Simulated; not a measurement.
# YAl3: which structure is lowest, part 2 of 2

Which of 2 starting structures gives the lowest energy for YAl3? Each is relaxed alike.

DFT PBE, scalar-relativistic, plane waves, PAW. The steps go on from the part before.

## Step 4: Changing settings: lower_state_search off

Input file input.yaml:

```yaml
crystal:
  lattice:
    - [3.1041823158, 1.7922004957, 7.0397523428]
    - [-3.1041823158, 1.7922004957, 7.0397523428]
    - [0.0, -3.5844009914, 7.0397523428]
  atoms:
    - { symbol: "Y", position: [0.7822475636, 0.7822475636, 0.7822475636] }
    - { symbol: "Y", position: [0.2177524364, 0.2177524364, 0.2177524364] }
    - { symbol: "Y", position: [0.0, 0.0, 0.0] }
    - { symbol: Al, position: [0.7024693998, 0.7024693998, 0.2641967392] }
    - { symbol: Al, position: [0.7024693998, 0.2641967392, 0.7024693998] }
    - { symbol: Al, position: [0.2641967392, 0.7024693998, 0.7024693998] }
    - { symbol: Al, position: [0.5, 0.5, 0.0] }
    - { symbol: Al, position: [0.0, 0.5, 0.5] }
    - { symbol: Al, position: [0.5, 0.0, 0.5] }
    - { symbol: Al, position: [0.2975306002, 0.7358032608, 0.2975306002] }
    - { symbol: Al, position: [0.2975306002, 0.2975306002, 0.7358032608] }
    - { symbol: Al, position: [0.7358032608, 0.2975306002, 0.2975306002] }
basis:
  ecutwfc: 420
kpoints:
  mp_grid: { grid: [6, 6, 6] }
hamiltonian:
  xc: pbe
scf:
  occupations: { method: gaussian, width: 0.1 }
  lower_state_search: "off"
output:
  forces: true
  eigenvalues: true
  stress: true
```

Run with:

```sh
> dft run input.yaml --threads 1 --pin off --max-ram 2560MiB --backend cpu --events-out ev --progress --plain --runs-dir out
```

The log of the run, shortened:

```text
Warning: RAYON_NUM_THREADS=1 ignored (pool sized by the plan → 1); use --threads N
[...]
Pseudopotentials: kind: paw
Pseudopotential: Y, paw, valence charge 11, recommended cutoff 420 eV (normal), Y.paw
Pseudopotential: Al, paw, valence charge 3, recommended cutoff 420 eV (normal), Al.paw
Functional definition: PBE
[...]
Crystal: 12 atoms, lattice volume = 234.986 Å³
Basis set: ecut = 420 eV, 4625 PW (Γ), exchange–correlation on 108×108×108 points (8 copies of the dense FFT grid, shifted against one another)
Bands: 42, of which v1, the nominal top of the filled ones, is band 30 counted from 1 (29 counted from 0)
Symmetry: 12 space group operations
Space group: R-3m (ITA 166), of the structure as read, at distance tolerance 6.2e-5 Å
k-points: 32 of 216
[...]
SCF iter   1: F=—  HF=-16388.812765 eV  |F-HF|=—  |Δ(HF+E_count)|=         —  Δρ=1.66e-3  dr2=2.19e-2  ethr=1.77e-3  ⟨swp⟩=7.4  Hψ=6373  notcnv=0  defer=2
[...]
SCF converged after 6 iterations
Free energy (F): -16388.810654 eV
[...]
E sigma→0 (E₀):  -16388.800352 eV
Entropy (-TS):   -0.020604 eV (-1.717 meV/atom)
Fermi energy:    8.775810 eV
[...]
--- Forces (eV/Å), atoms counted from 1 ---
  atom   1  Y     -0.00000000     0.00000000    -0.00242376
  atom   2  Y      0.00000000    -0.00000000     0.00242376
  atom   3  Y     -0.00000000     0.00000000     0.00000000
  atom   4  Al     0.00000000     0.00219386     0.00051417
  atom   5  Al     0.00189994    -0.00109693     0.00051417
  atom   6  Al    -0.00189994    -0.00109693     0.00051417
  atom   7  Al    -0.00000000     0.00000000     0.00000000
  atom   8  Al     0.00000000    -0.00000000    -0.00000000
[...]
--- Stress (GPa, compression-positive) ---
       -0.003185      -0.000000      -0.000000
       -0.000000      -0.003185      -0.000000
       -0.000000      -0.000000      -0.004068
  P = ⅓ Tr σ = -0.0035 GPa (-0.035 kbar)
--- Band table (eV; the first three rows and the last of 32) ---
[...]
```

Run time: 22 s. Hardware: 1 thread of Arm Neoverse V1, shared host; peak memory 0.59 GiB.

| run | ending | energy change | pressure (GPa) | gap (eV) | force (eV/Å) | cycles | time |
| --- | --- | --- | --- | --- | --- | --- | --- |
| step 3 | converged | 0 | 0.0 | 0.00 | 0.00 | - | 1.9 min |
| variant | converged | 0.0 meV/atom | 0.0 | 0.00 | 0.00 | 6 | 22 s |

The changed input (search for lower states) leaves the energy the same to the digits printed.

## Step 5: Candidate B: structure listed in a database for this formula (Pm-3m, No. 221)

Symmetry: Pm-3m, No. 221, cubic system. The conventional cell has a = 4.240 Å, b = 4.240 Å, c = 4.240 Å, α = 90.00°, β = 90.00°, γ = 90.00°. Y (site symmetry m-3m) has 12 Al at 3.00 Å as nearest neighbours. Al (site symmetry 4/mmm) has 4 Y at 3.00 Å and 8 Al at 3.00 Å as nearest neighbours.

```cif
data_structure
_symmetry_space_group_name_H-M 'Pm-3m'
_symmetry_Int_Tables_number 221
_cell_length_a 4.2400
_cell_length_b 4.2400
_cell_length_c 4.2400
_cell_angle_alpha 90.000
_cell_angle_beta 90.000
_cell_angle_gamma 90.000
_cell_volume 76.23
loop_
_atom_site_label
_atom_site_type_symbol
_atom_site_symmetry_multiplicity
_atom_site_Wyckoff_symbol
_atom_site_fract_x
_atom_site_fract_y
_atom_site_fract_z
_atom_site_occupancy
Y1 Y 1 a 0.00000 0.00000 0.00000 1
Al1 Al 3 c 0.00000 0.50000 0.50000 1
```

## Step 6: A first look at the start (candidate B)

Input file input.yaml:

```yaml
crystal:
  lattice:
    - [4.24003056, 0.0, 0.0]
    - [0.0, 4.24003056, 0.0]
    - [0.0, 0.0, 4.24003056]
  atoms:
    - { symbol: "Y", position: [0.0, 0.0, 0.0] }
    - { symbol: Al, position: [0.0, 0.5, 0.5] }
    - { symbol: Al, position: [0.5, 0.5, 0.0] }
    - { symbol: Al, position: [0.5, 0.0, 0.5] }
basis:
  ecutwfc: 420
kpoints:
  mp_grid: { grid: [4, 4, 4] }
hamiltonian:
  xc: pbe
scf:
  occupations: { method: gaussian, width: 0.1 }
  lower_state_search: "off"
output:
  forces: true
  stress: true
  eigenvalues: true
```

Run with:

```sh
> dft run input.yaml --threads 1 --pin off --max-ram 2560MiB --backend cpu --events-out ev --progress --plain --runs-dir out
```

The log of the run, shortened:

```text
Warning: RAYON_NUM_THREADS=1 ignored (pool sized by the plan → 1); use --threads N
[...]
[... 4 set-up lines as earlier in the session ...]
[...]
Crystal: 4 atoms, lattice volume = 76.227 Å³
Basis set: ecut = 420 eV, 1503 PW (Γ), exchange–correlation on 60×60×60 points (8 copies of the dense FFT grid, shifted against one another)
Bands: 14, of which v1, the nominal top of the filled ones, is band 10 counted from 1 (9 counted from 0)
Symmetry: 48 space group operations
Space group: Pm-3m (ITA 221), of the structure as read, at distance tolerance 4.2e-5 Å
k-points: 10 of 64
[...]
SCF iter   1: F=—  HF=-5462.735201 eV  |F-HF|=—  |Δ(HF+E_count)|=         —  Δρ=2.02e-3  dr2=3.69e-3  ethr=1.77e-3  ⟨swp⟩=5.4  Hψ=794  notcnv=0
[...]
SCF iter   6: F=-5462.734503 eV  HF=-5462.734503 eV  |F-HF|=1.53e-9  |Δ(HF+E_count)|=  1.65e-10  Δρ=1.97e-6  dr2=2.88e-9  ethr=3.74e-10  ⟨swp⟩=2.0  Hψ=500  notcnv=0
[...]
SCF converged after 6 iterations
Free energy (F): -5462.734503 eV
[...]
E sigma→0 (E₀):  -5462.718712 eV
Entropy (-TS):   -0.031582 eV (-7.896 meV/atom)
Fermi energy:    9.134610 eV
[...]
--- Forces (eV/Å), atoms counted from 1 ---
  atom   1  Y     -0.00000000    -0.00000000     0.00000000
  atom   2  Al     0.00000000     0.00000000     0.00000000
  atom   3  Al    -0.00000000     0.00000000    -0.00000000
  atom   4  Al    -0.00000000    -0.00000000    -0.00000000
[...]
--- Stress (GPa, compression-positive) ---
        1.748895      -0.000000       0.000000
       -0.000000       1.748895       0.000000
        0.000000       0.000000       1.748895
  P = ⅓ Tr σ = 1.7489 GPa (17.489 kbar)
--- Band table (eV; the first three rows and the last of 10) ---
  k-point 0: bands = ["-32.6584", "-12.7872", "-12.7872", "-12.7872", "-0.2178", "6.2574", "6.2574", "7.6942", "7.6942", "7.6942", "10.8487", "10.8487", "10.8487", "10.8748"]
[...]
```

Run time: 0.97 s. Hardware: 1 thread of Arm Neoverse V1, shared host; peak memory 0.28 GiB.

Read-out: pressure 1.7 GPa, largest force 0.00 eV/Å, gap on this mesh none (metal). The gap decides the next run's mesh: 12×12×12 points.

## Step 7: The relaxation (candidate B)

input.yaml: that of step 6 with these lines changed.

```diff
@@ -13,3 +13,3 @@
 kpoints:
-  mp_grid: { grid: [4, 4, 4] }
+  mp_grid: { grid: [12, 12, 12] }
 hamiltonian:
@@ -18,3 +18,2 @@
   occupations: { method: gaussian, width: 0.1 }
-  lower_state_search: "off"
 output:
@@ -23 +22,6 @@
   eigenvalues: true
+relax:
+  adjacent_minimum: "off"
+  f_tol: 0.01
+  max_steps: 80
+  cell: { stress_tol: 0.05 }
```

Run with:

```sh
> dft run input.yaml --threads 1 --pin off --max-ram 2560MiB --backend cpu --events-out ev --progress --plain --runs-dir out
```

The log of the run, shortened:

```text
Warning: RAYON_NUM_THREADS=1 ignored (pool sized by the plan → 1); use --threads N
[...]
[... 4 set-up lines as earlier in the session ...]
[...]
Crystal: 4 atoms, lattice volume = 76.227 Å³
Basis set: ecut = 420 eV, 1503 PW (Γ), exchange–correlation on 60×60×60 points (8 copies of the dense FFT grid, shifted against one another)
Bands: 14, of which v1, the nominal top of the filled ones, is band 10 counted from 1 (9 counted from 0)
[... 2 set-up lines as earlier in the session ...]
k-points: 84 of 1728
[...]
SCF iter   1: F=—  HF=-5462.878639 eV  |F-HF|=—  |Δ(HF+E_count)|=         —  Δρ=2.13e-3  dr2=1.01e-2  ethr=1.77e-3  ⟨swp⟩=5.5  Hψ=6911  notcnv=0
[...]
        0.000000      -0.000000      -0.014706
  P = ⅓ Tr σ = -0.0147 GPa (-0.147 kbar)
--- Band table (eV; the first three rows and the last of 84) ---
  k-point 0: bands = ["-32.8131", "-12.9356", "-12.9356", "-12.9356", "-0.3126", "6.1293", "6.1293", "7.5347", "7.5347", "7.5347", "10.7025", "10.7136", "10.7136", "10.7136"]
[...]
--- Relaxed structure (3 steps of the walk, 3 accepted, 1 SCFs on fresh bases) ---
  F+E_penalty+E_count = -5462.87937542 eV   max|allowed force component| = 1.417e-31 eV/Å   (the final SCF, on the basis selected at the relaxed cell)
  cell:  # Å, volume = 77.3196 Å³
    - [4.26019868628977, 1.4444474582904267e-34, -1.2839532962581572e-34]
    - [1.4444474582904267e-34, 4.26019868628977, 1.6049416203226965e-35]
    - [0.0, 1.6049416203226965e-35, 4.26019868628977]
  atoms:
    - { symbol: Y, position: [5.796106469852313e-36, -1.1828788713990454e-37, -1.1828788713986126e-37] }
    - { symbol: Al, position: [-1.2656803923964104e-35, 0.5, 0.5] }
    - { symbol: Al, position: [0.5, 0.5, -1.1828788713986128e-37] }
    - { symbol: Al, position: [0.5, -1.537742532818199e-36, 0.5] }
```

Run time: 23 s. Hardware: 1 thread of Arm Neoverse V1, shared host; peak memory 0.38 GiB.

Step by step:

| step | E - E(step 1) (eV/cell) | largest force component (eV/Å) | pressure (GPa) | volume (Å³) |
| --- | --- | --- | --- | --- |
| 1 | 0.0000 | 0.0000 | 1.10 | 76.23 |
| 2 | -0.0010 | 0.0000 | -0.81 | 78.15 |
| 3 | -0.0034 | 0.0000 | -0.02 | 77.32 |
| 4 | -0.0036 | 0.0000 | -0.01 | 77.32 |

Step 1 is the start. Step 4 repeats the geometry before it on a plane-wave basis chosen anew for that cell, so its energy need not be comparable with the rows above.

|  | before | after | change |
| --- | --- | --- | --- |
| a (Å) | 4.240 | 4.260 | +0.5 % |
| b (Å) | 4.240 | 4.260 | +0.5 % |
| c (Å) | 4.240 | 4.260 | +0.5 % |
| volume (Å³/atom) | 19.06 | 19.33 | +1.4 % |
| shortest distance (Å) | 2.998 | 3.012 | +0.5 % |
| space group (0.01 Å) | Pm-3m | Pm-3m | same |

Forces and stress were held to the start's 48 operations: a distortion of lower symmetry was not tested.

## Step 8: What came out

What follows sums up all 2 parts.

Formation energies count from the elements, computed with the same settings in runs not shown here.

| candidate | start | space group at the end | atoms | volume (Å³/atom) | energy above the lowest (meV/atom) | gap on the mesh (eV) | formation energy (eV/atom) |
| --- | --- | --- | --- | --- | --- | --- | --- |
| A | structure listed in a database for this formula (R-3m, No. 166) | R-3m | 12 | 19.58 | 0.0 | 0.00 | -0.438 |
| B | structure listed in a database for this formula (Pm-3m, No. 221) | Pm-3m | 4 | 19.33 | 14.5 | 0.00 | -0.424 |

In words: A (R-3m) is lowest, 14 meV/atom under B. The ranking holds among these candidates alone. With -0.44 eV/atom the lowest lies under the elements, which doesn't yet make it stable against other compounds of them.
